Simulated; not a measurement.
# C: Ta on a C site

Aim: put Ta on a C site into a supercell of C (Fmmm host), relax it, and see where its spin, its levels and any extra charge sit.

Computed with an electronic-structure code (DFT PBE, scalar-relativistic, plane waves, PAW, unless a step's input says otherwise).

## 1. Starting point

The structure is orthorhombic, space group Fmmm (No. 69). The conventional cell has a = 2.456 Å, b = 4.254 Å, c = 6.696 Å, α = 90.00°, β = 90.00°, γ = 90.00°. C (site symmetry m2m) has 3 C at 1.42 Å in its first shell of neighbours.

Coordinates:

```xyz
64
Lattice="0.0000 -4.2540 -6.6960 -4.9120 4.2540 -6.6960 4.9120 4.2540 -6.6960" Properties=species:S:1:pos:R:3 pbc="T T T"
C    -3.6840    0.7090  -10.0440
C    -2.4560    2.8360  -10.0440
C    -1.2280    4.9630  -10.0440
C     0.0000    2.8360  -16.7400
C    -2.4560    0.7090   -6.6960
C    -1.2280    2.8360   -6.6960
C     0.0000    0.7090  -13.3920
C     1.2280    2.8360  -13.3920
C    -1.2280    0.7090   -3.3480
C     0.0000   -1.4180  -10.0440
C     1.2280    0.7090  -10.0440
C     2.4560    2.8360  -10.0440
C     0.0000   -3.5450   -6.6960
C     1.2280   -1.4180   -6.6960
C     2.4560    0.7090   -6.6960
C     3.6840    2.8360   -6.6960
C    -3.6840    2.8360   -6.6960
C    -2.4560    0.7090  -13.3920
C    -1.2280    2.8360  -13.3920
C     0.0000    4.9630  -13.3920
C    -2.4560   -1.4180  -10.0440
C    -1.2280    0.7090  -10.0440
C     0.0000    2.8360  -10.0440
C     1.2280    4.9630  -10.0440
C    -1.2280   -1.4180   -6.6960
C     0.0000    0.7090   -6.6960
C     1.2280    2.8360   -6.6960
C     2.4560    0.7090  -13.3920
C     0.0000   -1.4180   -3.3480
C     1.2280    0.7090   -3.3480
C     2.4560   -1.4180  -10.0440
C     3.6840    0.7090  -10.0440
C    -3.6840    3.5450  -10.0440
C    -2.4560    5.6720  -10.0440
C    -1.2280    3.5450  -16.7400
C     0.0000    5.6720  -16.7400
C    -2.4560    3.5450   -6.6960
C    -1.2280    1.4180  -13.3920
C     0.0000    3.5450  -13.3920
C     1.2280    5.6720  -13.3920
C    -1.2280   -0.7090  -10.0440
C     0.0000    1.4180  -10.0440
C     1.2280    3.5450  -10.0440
C     2.4560    5.6720  -10.0440
C     0.0000   -0.7090   -6.6960
C     1.2280    1.4180   -6.6960
C     2.4560    3.5450   -6.6960
C     3.6840    1.4180  -13.3920
C    -3.6840    1.4180  -13.3920
C    -2.4560    3.5450  -13.3920
C    -1.2280    5.6720  -13.3920
C     0.0000    7.7990  -13.3920
C    -2.4560    1.4180  -10.0440
C    -1.2280    3.5450  -10.0440
C     0.0000    5.6720  -10.0440
C     1.2280    3.5450  -16.7400
C    -1.2280    1.4180   -6.6960
C     0.0000    3.5450   -6.6960
C     1.2280    1.4180  -13.3920
C     2.4560    3.5450  -13.3920
C     0.0000    1.4180   -3.3480
C     1.2280   -0.7090  -10.0440
C     2.4560    1.4180  -10.0440
C     3.6840    3.5450  -10.0440
```

The runs take a perfect supercell of 64 atoms; the defect goes to fractional position (0.667, 0.792, 0.042).

## 2. The perfect supercell

input.yaml

```yaml
crystal:
  lattice:
    - [0.0, -4.254, -6.696]
    - [-4.912, 4.254, -6.696]
    - [4.912, 4.254, -6.696]
  atoms:
    - { symbol: C, position: [0.666665, 0.791668, 0.041668] }
    - { symbol: C, position: [0.416665, 0.791668, 0.291668] }
    - { symbol: C, position: [0.166665, 0.791668, 0.541668] }
    - { symbol: C, position: [0.916665, 0.791668, 0.791668] }
    - { symbol: C, position: [0.416664, 0.541667, 0.041668] }
    - { symbol: C, position: [0.166664, 0.541667, 0.291668] }
    - { symbol: C, position: [0.916664, 0.541667, 0.541668] }
    - { symbol: C, position: [0.666664, 0.541667, 0.791668] }
    - { symbol: C, position: [0.166665, 0.291668, 0.041668] }
    - { symbol: C, position: [0.916665, 0.291668, 0.291668] }
    - { symbol: C, position: [0.666665, 0.291668, 0.541668] }
    - { symbol: C, position: [0.416665, 0.291668, 0.791668] }
    - { symbol: C, position: [0.916665, 0.041668, 0.041668] }
    - { symbol: C, position: [0.666665, 0.041668, 0.291668] }
    - { symbol: C, position: [0.416665, 0.041668, 0.541668] }
    - { symbol: C, position: [0.166665, 0.041668, 0.791668] }
    - { symbol: C, position: [0.166665, 0.791668, 0.041668] }
    - { symbol: C, position: [0.916665, 0.791668, 0.291668] }
    - { symbol: C, position: [0.666665, 0.791668, 0.541668] }
    - { symbol: C, position: [0.416665, 0.791668, 0.791668] }
    - { symbol: C, position: [0.916664, 0.541667, 0.041668] }
    - { symbol: C, position: [0.666664, 0.541667, 0.291668] }
    - { symbol: C, position: [0.416664, 0.541667, 0.541668] }
    - { symbol: C, position: [0.166664, 0.541667, 0.791668] }
    - { symbol: C, position: [0.666665, 0.291668, 0.041668] }
    - { symbol: C, position: [0.416665, 0.291668, 0.291668] }
    - { symbol: C, position: [0.166665, 0.291668, 0.541668] }
    - { symbol: C, position: [0.916665, 0.291668, 0.791668] }
    - { symbol: C, position: [0.416665, 0.041668, 0.041668] }
    - { symbol: C, position: [0.166665, 0.041668, 0.291668] }
    - { symbol: C, position: [0.916665, 0.041668, 0.541668] }
    - { symbol: C, position: [0.666665, 0.041668, 0.791668] }
    - { symbol: C, position: [0.333335, 0.958332, 0.208332] }
    - { symbol: C, position: [0.083334, 0.958332, 0.458333] }
    - { symbol: C, position: [0.833335, 0.958332, 0.708332] }
    - { symbol: C, position: [0.583335, 0.958332, 0.958332] }
    - { symbol: C, position: [0.083335, 0.708332, 0.208332] }
    - { symbol: C, position: [0.833334, 0.708332, 0.458333] }
    - { symbol: C, position: [0.583335, 0.708332, 0.708332] }
    - { symbol: C, position: [0.333335, 0.708332, 0.958332] }
    - { symbol: C, position: [0.833335, 0.458332, 0.208332] }
    - { symbol: C, position: [0.583334, 0.458332, 0.458333] }
    - { symbol: C, position: [0.333335, 0.458332, 0.708332] }
    - { symbol: C, position: [0.083335, 0.458332, 0.958332] }
    - { symbol: C, position: [0.583335, 0.208332, 0.208332] }
    - { symbol: C, position: [0.333334, 0.208332, 0.458333] }
    - { symbol: C, position: [0.083335, 0.208332, 0.708332] }
    - { symbol: C, position: [0.833335, 0.208332, 0.958332] }
    - { symbol: C, position: [0.833335, 0.958332, 0.208332] }
    - { symbol: C, position: [0.583334, 0.958332, 0.458333] }
    - { symbol: C, position: [0.333335, 0.958332, 0.708332] }
    - { symbol: C, position: [0.083335, 0.958332, 0.958332] }
    - { symbol: C, position: [0.583335, 0.708332, 0.208332] }
    - { symbol: C, position: [0.333334, 0.708332, 0.458333] }
    - { symbol: C, position: [0.083335, 0.708332, 0.708332] }
    - { symbol: C, position: [0.833335, 0.708332, 0.958332] }
    - { symbol: C, position: [0.333335, 0.458332, 0.208332] }
    - { symbol: C, position: [0.083334, 0.458332, 0.458333] }
    - { symbol: C, position: [0.833335, 0.458332, 0.708332] }
    - { symbol: C, position: [0.583335, 0.458332, 0.958332] }
    - { symbol: C, position: [0.083335, 0.208332, 0.208332] }
    - { symbol: C, position: [0.833334, 0.208332, 0.458333] }
    - { symbol: C, position: [0.583335, 0.208332, 0.708332] }
    - { symbol: C, position: [0.333335, 0.208332, 0.958332] }
basis:
  ecutwfc: 420
  fft_grid_basis: typed
kpoints:
  mp_grid: { grid: [2, 2, 2] }
hamiltonian:
  xc: pbe
  pseudopotentials: { kind: paw }
scf:
  occupations: { method: gaussian, width: 0.05 }
output:
  forces: true
  stress: false
  eigenvalues: true
  bader: false
  write_density: true
  volumetric_format: npy
```

Launch:

```
> dft run input.yaml --threads 4 --pin off --max-ram 10240MiB --backend cpu --events-out ev --progress --plain --runs-dir out
```

Standard output, cut to the lines that bear on the results:

```text
Warning: the atoms were moved onto the symmetric positions of the space group found under crystal.symmetry.tolerance 1.0e-5 (fractional; no operation is sought that the atoms, as they stand in a round, miss by more than twice it, and no atom is moved by as much as it), and the run uses [...]
Warning: RAYON_NUM_THREADS=4 ignored (pool sized by the plan → 4); use --threads N
[...]
Pseudopotentials: kind: paw
Pseudopotential: C, paw, valence charge 4, recommended cutoff 420 eV (normal), C.paw
Functional definition: PBE
[...]
Crystal: 64 atoms, lattice volume = 559.669 Å³
Basis set: ecut = 420 eV, 10989 PW (Γ), exchange–correlation on 108×128×128 points (8 copies of the dense FFT grid, shifted against one another)
Bands: 192, of which v1, the nominal top of the filled ones, is band 128 counted from 1 (127 counted from 0)
Symmetry: 128 space group operations
[...]
SCF iter   1: F=—  HF=-16059.249642 eV  |F-HF|=—  |Δ(HF+E_count)|=         —  Δρ=2.34e-3  dr2=2.50e-2  ethr=1.77e-3  ⟨swp⟩=7.0  Hψ=5298  notcnv=0  defer=174
[...]
SCF iter   7: F=-16059.257078 eV  HF=-16059.257078 eV  |F-HF|=1.09e-9  |Δ(HF+E_count)|=   3.97e-8  Δρ=5.25e-7  dr2=1.68e-9  ethr=3.91e-11  ⟨swp⟩=11.2  Hψ=3922  notcnv=0
[...]
SCF converged after 7 iterations
Free energy (F): -16059.257078 eV
[...]
E sigma→0 (E₀):  -16059.257078 eV
Fermi energy:    7.334691 eV
[...]
--- Forces (eV/Å), atoms counted from 1 ---
  atom   1  C     -0.00000000     0.04481700     0.00077175
  atom   2  C     -0.00000000     0.04481700     0.00077175
  atom   3  C      0.00000000     0.04481700     0.00077175
  atom   4  C      0.00000000     0.04481700     0.00077175
  atom   5  C     -0.00000000     0.04481700     0.00077175
  atom   6  C     -0.00000000     0.04481700     0.00077175
  atom   7  C      0.00000000     0.04481700     0.00077175
  atom   8  C      0.00000000     0.04481700     0.00077175
[...]
--- Band table (eV; the first three rows and the last of 6) ---
[...]
```

Wall time 8.4 s (4 threads of Intel Xeon Platinum 8259CL at 2.50GHz (Skylake/Cascade Lake), shared host); peak memory 2.5 GiB.

## 3. Relaxing the defect cell

Atoms within 3.2 Å of the site are nudged at random by about 0.03 Å, and the nearest get small starting moments, so that symmetry and spin can break.

input.yaml: that of step 2 with these lines changed.

```diff
@@ -6,6 +6,6 @@
   atoms:
-    - { symbol: C, position: [0.666665, 0.791668, 0.041668] }
-    - { symbol: C, position: [0.416665, 0.791668, 0.291668] }
+    - { symbol: Ta, position: [0.6678763728, 0.7918310457, 0.0427961026], spin: 0.5 }
+    - { symbol: C, position: [0.4149728566, 0.7965947373, 0.2869093756] }
     - { symbol: C, position: [0.166665, 0.791668, 0.541668] }
-    - { symbol: C, position: [0.916665, 0.791668, 0.791668] }
+    - { symbol: C, position: [0.9206562879, 0.7906178956, 0.7909606605] }
     - { symbol: C, position: [0.416664, 0.541667, 0.041668] }
@@ -26,4 +26,4 @@
     - { symbol: C, position: [0.416665, 0.791668, 0.791668] }
-    - { symbol: C, position: [0.916664, 0.541667, 0.041668] }
-    - { symbol: C, position: [0.666664, 0.541667, 0.291668] }
+    - { symbol: C, position: [0.9143248589, 0.543236884, 0.0353169659] }
+    - { symbol: C, position: [0.6582403872, 0.549779197, 0.2940786907] }
     - { symbol: C, position: [0.416664, 0.541667, 0.541668] }
@@ -34,10 +34,10 @@
     - { symbol: C, position: [0.916665, 0.291668, 0.791668] }
-    - { symbol: C, position: [0.416665, 0.041668, 0.041668] }
+    - { symbol: C, position: [0.4167808833, 0.0438817978, 0.037694119] }
     - { symbol: C, position: [0.166665, 0.041668, 0.291668] }
     - { symbol: C, position: [0.916665, 0.041668, 0.541668] }
-    - { symbol: C, position: [0.666665, 0.041668, 0.791668] }
-    - { symbol: C, position: [0.333335, 0.958332, 0.208332] }
+    - { symbol: C, position: [0.6703826486, 0.0410939426, 0.7893646578] }
+    - { symbol: C, position: [0.3269803874, 0.9600665049, 0.2044762326] }
     - { symbol: C, position: [0.083334, 0.958332, 0.458333] }
-    - { symbol: C, position: [0.833335, 0.958332, 0.708332] }
-    - { symbol: C, position: [0.583335, 0.958332, 0.958332] }
+    - { symbol: C, position: [0.8361177304, 0.9612229376, 0.7065268493] }
+    - { symbol: C, position: [0.5840916842, 0.9610209589, 0.9505827057], spin: 0.5 }
     - { symbol: C, position: [0.083335, 0.708332, 0.208332] }
@@ -46,3 +46,3 @@
     - { symbol: C, position: [0.333335, 0.708332, 0.958332] }
-    - { symbol: C, position: [0.833335, 0.458332, 0.208332] }
+    - { symbol: C, position: [0.8371358445, 0.4548396258, 0.2146060055] }
     - { symbol: C, position: [0.583334, 0.458332, 0.458333] }
@@ -58,6 +58,6 @@
     - { symbol: C, position: [0.083335, 0.958332, 0.958332] }
-    - { symbol: C, position: [0.583335, 0.708332, 0.208332] }
+    - { symbol: C, position: [0.581704148, 0.7087111302, 0.207862899], spin: 0.5 }
     - { symbol: C, position: [0.333334, 0.708332, 0.458333] }
     - { symbol: C, position: [0.083335, 0.708332, 0.708332] }
-    - { symbol: C, position: [0.833335, 0.708332, 0.958332] }
+    - { symbol: C, position: [0.8389207586, 0.7116657984, 0.9533908742], spin: 0.5 }
     - { symbol: C, position: [0.333335, 0.458332, 0.208332] }
@@ -70,2 +70,4 @@
     - { symbol: C, position: [0.333335, 0.208332, 0.958332] }
+magnetization:
+  spin_polarized: true
 basis:
@@ -83,5 +85,10 @@
   stress: false
-  eigenvalues: true
+  eigenvalues: false
   bader: false
-  write_density: true
+  write_density: false
   volumetric_format: npy
+  populations: true
+relax:
+  adjacent_minimum: "off"
+  max_steps: 30
+  f_tol: 0.05
```

Launch:

```
> dft run input.yaml --threads 4 --pin off --max-ram 10240MiB --backend cpu --events-out ev --progress --plain --runs-dir out
```

Standard output:

```text
settings of this run that can trade accuracy for cost: output.eigenvalues: false. Do not mix this run's numbers with those of runs without the same settings; the input reference describes each key
Warning: RAYON_NUM_THREADS=4 ignored (pool sized by the plan → 4); use --threads N
Engine: dft, x86_64-unknown-linux-gnu
[... 1 set-up line as earlier in the session ...]
Pseudopotential: Ta, paw, valence charge 13, recommended cutoff 420 eV (normal), Ta.paw
[... 2 set-up lines as earlier in the session ...]
  parameter kappa = 0.804
  parameter beta = 0.06672455060314922
  exchange = pbe_x(kappa = kappa, mu = beta*pi^2/3)
  correlation = pbe_c(beta = beta)
Crystal: 64 atoms, lattice volume = 559.669 Å³
Basis set: ecut = 420 eV, 10989 PW (Γ), exchange–correlation on 108×128×128 points (8 copies of the dense FFT grid, shifted against one another)
Bands: 198, of which v1, the nominal top of the filled ones, is band 133 counted from 1 (132 counted from 0)
Symmetry: 1 space group operations
Space group: P1 (ITA 1), of the structure as read, at distance tolerance 8.2e-5 Å
Magnetic group: BNS 1.1 (UNI 1), of the structure as read, at distance tolerance 8.2e-5 Å
k-points: 8
Non-local potential: Ta, projectors of the file, l = 0: 3, l = 1: 2, l = 2: 2, l = 3: 1
Non-local potential: C, projectors of the file, l = 0: 2, l = 1: 2, l = 2: 1
PAW form: soft (Blöchl's): semilocal exchange-correlation on the pseudo side does not see the compensation charge
PAW one-centre angular grid: Ta, 590 points (default); XC on 64 Gauss nodes
PAW one-centre angular grid: C, 110 points (default); XC on 64 Gauss nodes
Initial density: superposition of atomic densities (chi_scale 0.1, normalization cell, long waves kept (reshape's long-wave potential 0.30 eV rms))
Starting moments: Σ|m| = 2 μB on 4 of 64 sites
Initial wavefunctions: pseudopotential atomic-orbital guess
Functional: x = pbe(κ = 0.804, μ = 0.2195149727645171), c = pbe(β = 0.06672455060314922)
SCF iter   1: F=—  HF=-25676.287836 eV  |F-HF|=—  |Δ(HF+E_count)|=         —  Δρ=7.21e-2 (↑6.84e-2 ↓7.21e-2)  dr2=1.10e2  dr2_m=2.15e-1  M=0.660 μB ∫|m|=0.759 μB  β_m=0.30  ethr=3.10e-3  ⟨swp⟩=5.0  Hψ=13969  notcnv=0  defer=690
Mixer restart at iter 1: flushing history
preconditioner: auto → Kerker (q_TF=auto, 2.409 Å⁻¹)  [metal: Δε(μ)=0.021 eV  Ē_g=16.027 eV  σ=0.050 eV  W_gap=0.23  n_scr=132 (ndim 8)  ℏωp=25.2 eV  f_vac=0.000  D(μ)=10.20/eV (n_scr^D=58)]
spin=Collinear: Kerker preconditioning applied to the charge; magnetization (m = ρ↑ − ρ↓) channel mixes plain (no charge-response kernel on spin).
SCF iter   2: F=—  HF=-25692.847915 eV  |F-HF|=—  |Δ(HF+E_count)|=    1.66e1  Δρ=5.46e-2 (↑5.13e-2 ↓5.46e-2)  dr2=7.53e1  dr2_m=1.25e-1  M=0.827 μB ∫|m|=0.914 μB  β_m=0.65  ethr=3.10e-3  ⟨swp⟩=2.0  Hψ=5822  notcnv=0  defer=946
SCF iter   3: F=—  HF=-25706.137586 eV  |F-HF|=—  |Δ(HF+E_count)|=    1.33e1  Δρ=1.12e-2 (↑1.12e-2 ↓1.11e-2)  dr2=7.91e0  dr2_m=7.65e-2  M=0.506 μB ∫|m|=0.724 μB  β_m=0.74  ethr=3.10e-3  ⟨swp⟩=3.8  Hψ=6623  notcnv=0  defer=946
SCF iter   4: F=—  HF=-25705.739575 eV  |F-HF|=—  |Δ(HF+E_count)|=   3.98e-1  Δρ=6.14e-3 (↑5.98e-3 ↓6.14e-3)  dr2=1.46e0  dr2_m=1.02e-2  M=0.606 μB ∫|m|=0.775 μB  β_m=0.85  ethr=2.99e-3  ⟨swp⟩=2.1  Hψ=3778  notcnv=0  defer=948
SCF iter   5: F=—  HF=-25706.246128 eV  |F-HF|=—  |Δ(HF+E_count)|=   5.07e-1  Δρ=3.12e-3 (↑3.12e-3 ↓2.71e-3)  dr2=3.77e-1  dr2_m=1.37e-3  M=0.703 μB ∫|m|=0.904 μB  β_m=0.90  ethr=5.51e-4  ⟨swp⟩=2.2  Hψ=5413  notcnv=0  defer=948
SCF iter   6: F=—  HF=-25706.253030 eV  |F-HF|=—  |Δ(HF+E_count)|=   6.90e-3  Δρ=1.20e-3 (↑1.13e-3 ↓1.20e-3)  dr2=9.99e-2  dr2_m=2.11e-4  M=0.761 μB ∫|m|=1.020 μB  β_m=0.95  ethr=1.42e-4  ⟨swp⟩=2.0  Hψ=5066  notcnv=0  defer=950
SCF iter   7: F=—  HF=-25706.242496 eV  |F-HF|=—  |Δ(HF+E_count)|=         —  Δρ=5.86e-4 (↑5.86e-4 ↓5.20e-4)  dr2=2.72e-2  dr2_m=7.87e-5  M=0.800 μB ∫|m|=1.110 μB  β_m=0.95  ethr=3.77e-5  ⟨swp⟩=2.0  Hψ=4772  notcnv=0  defer=950
Mixer restart at iter 7: flushing history
[... 157 lines left out ...]
    - { symbol: C, position: [0.8776863678978295, 0.4429494357538597, 0.18844754513635945] }
    - { symbol: C, position: [0.6146951851232066, 0.4367911976085535, 0.4327360857357026] }
    - { symbol: C, position: [0.3608271092735371, 0.43527905984867593, 0.679778221242374] }
    - { symbol: C, position: [0.11605709623067195, 0.4366020798338468, 0.9316382543323876] }
    - { symbol: C, position: [0.5446051446256255, 0.22564326063136791, 0.23114110179354427] }
    - { symbol: C, position: [0.29024803034065644, 0.2226330452423113, 0.4787332998469172] }
    - { symbol: C, position: [0.043348215590934935, 0.22471723775974672, 0.7297518776422921] }
    - { symbol: C, position: [0.7979062564199902, 0.22884270885560964, 0.9819221638543953] }
    - { symbol: C, position: [0.8030783542569837, 0.9799476730058986, 0.2373117922131195] }
    - { symbol: C, position: [0.5430764067917986, 0.9744085677583114, 0.48041499685481454] }
    - { symbol: C, position: [0.29394354547764234, 0.974396631332169, 0.7300063948792938] }
    - { symbol: C, position: [0.05647353463073401, 0.9802103559348617, 0.9845038511226247] }
    - { symbol: C, position: [0.6363196384722729, 0.6955735968638341, 0.20902410079019773] }
    - { symbol: C, position: [0.362196180103153, 0.6862088714116318, 0.43288037859301587] }
    - { symbol: C, position: [0.11445312459711987, 0.6856931350786137, 0.6792099795365878] }
    - { symbol: C, position: [0.9044330058936809, 0.6942877451743165, 0.9380522203965173] }
    - { symbol: C, position: [0.29454689818546376, 0.47453551510544634, 0.23060948394499792] }
    - { symbol: C, position: [0.04223122697145387, 0.47355151622973735, 0.4798390359118938] }
    - { symbol: C, position: [0.7925574411903545, 0.47455639490115126, 0.7299005802192033] }
    - { symbol: C, position: [0.545171695622785, 0.4755293213061277, 0.9808192173687186] }
    - { symbol: C, position: [0.11661310599916233, 0.18861868410099103, 0.18307577988181142] }
    - { symbol: C, position: [0.8659361304691311, 0.18809494349617706, 0.4320285951932578] }
    - { symbol: C, position: [0.6085724088137269, 0.18691796057061583, 0.67618001403195] }
    - { symbol: C, position: [0.3571468579473759, 0.18750914806475194, 0.9292006357187901] }
--- Löwdin populations: 64 sites ---
  site symbol       q [e]    m [muB]
     0     Ta     11.8687     0.2359
     1      C      3.9740     0.0108
     2      C      3.9711     0.0088
     3      C      3.9716     0.0094
     4      C      3.9517    -0.0002
     5      C      3.9532    -0.0036
     6      C      3.9536     0.0031
     7      C      3.9590     0.0075
     8      C      3.9711     0.0032
     9      C      3.9726     0.0129
    10      C      3.9690     0.0043
    11      C      3.9784     0.0058
    12      C      4.0504     0.0293
    13      C      3.9638    -0.0010
    14      C      3.9606     0.0011
    15      C      3.9651    -0.0004
    16      C      3.9939    -0.0009
    17      C      3.9929     0.0041
    18      C      3.9525     0.0015
    19      C      3.9540    -0.0015
    20      C      3.9691     0.0081
    21      C      3.9690     0.0052
    22      C      3.9779     0.0088
    23      C      3.9789     0.0112
    24      C      3.9634     0.0107
    25      C      3.9582     0.0012
    26      C      3.9604    -0.0026
    27      C      3.9643     0.0074
    28      C      3.9828     0.0106
    29      C      3.9690     0.0050
    30      C      3.9679     0.0028
    31      C      3.9799     0.0074
    32      C      4.0033    -0.0037
    33      C      3.9815    -0.0011
    34      C      4.0026    -0.0030
    35      C      4.1807    -0.0088
    36      C      4.0251     0.0221
    37      C      3.9627     0.0068
    38      C      3.9693     0.0075
    39      C      3.9602     0.0065
    40      C      3.9827    -0.0040
    41      C      3.9651     0.0022
    42      C      3.9667    -0.0020
    43      C      3.9649     0.0002
    44      C      3.9681     0.0113
    45      C      3.9692     0.0048
    46      C      3.9667     0.0167
    47      C      3.9679     0.0106
    48      C      4.0264     0.0017
    49      C      3.9646     0.0025
    50      C      3.9652     0.0029
    51      C      4.0234     0.0128
    52      C      4.1862    -0.0096
    53      C      3.9669     0.0013
    54      C      3.9668     0.0014
    55      C      4.1864    -0.0086
    56      C      3.9683     0.0231
    57      C      3.9725     0.0141
    58      C      3.9647    -0.0010
    59      C      3.9601     0.0023
    60      C      3.9776    -0.0021
    61      C      3.9771    -0.0025
    62      C      3.9649    -0.0009
    63      C      3.9663    -0.0003
  spilling = 0.008144 (of n_electrons = 265.000000)
settings of this run that can trade accuracy for cost: output.eigenvalues: false. Do not mix this run's numbers with those of runs without the same settings; the input reference describes each key
```

Wall time 19 min (4 threads of Intel Xeon Platinum 8259CL at 2.50GHz (Skylake/Cascade Lake), shared host); peak memory 3.5 GiB.

```tsv
step	energy from step 1 (eV)	largest force component (eV/Å)
1	0.000	36.332
2	-15.222	14.349
3	-20.007	6.554
4	-21.735	7.817
5	-23.663	6.261
6	-25.503	3.350
7	-26.776	2.163
8	-27.427	1.116
9	-27.365	0.784
10	-27.583	0.445
11	-27.670	0.671
12	-27.787	0.611
13	-27.818	0.914
14	-27.876	0.138
15	-27.873	1.371
16	-27.905	0.161
17	-27.923	0.491
18	-27.920	0.476
19	-27.944	0.104
20	-27.948	0.098
21	-27.950	0.063
22	-27.920	0.659
23	-27.952	0.069
24	-27.953	0.049
```

(Part 1 of 3 ends here.)
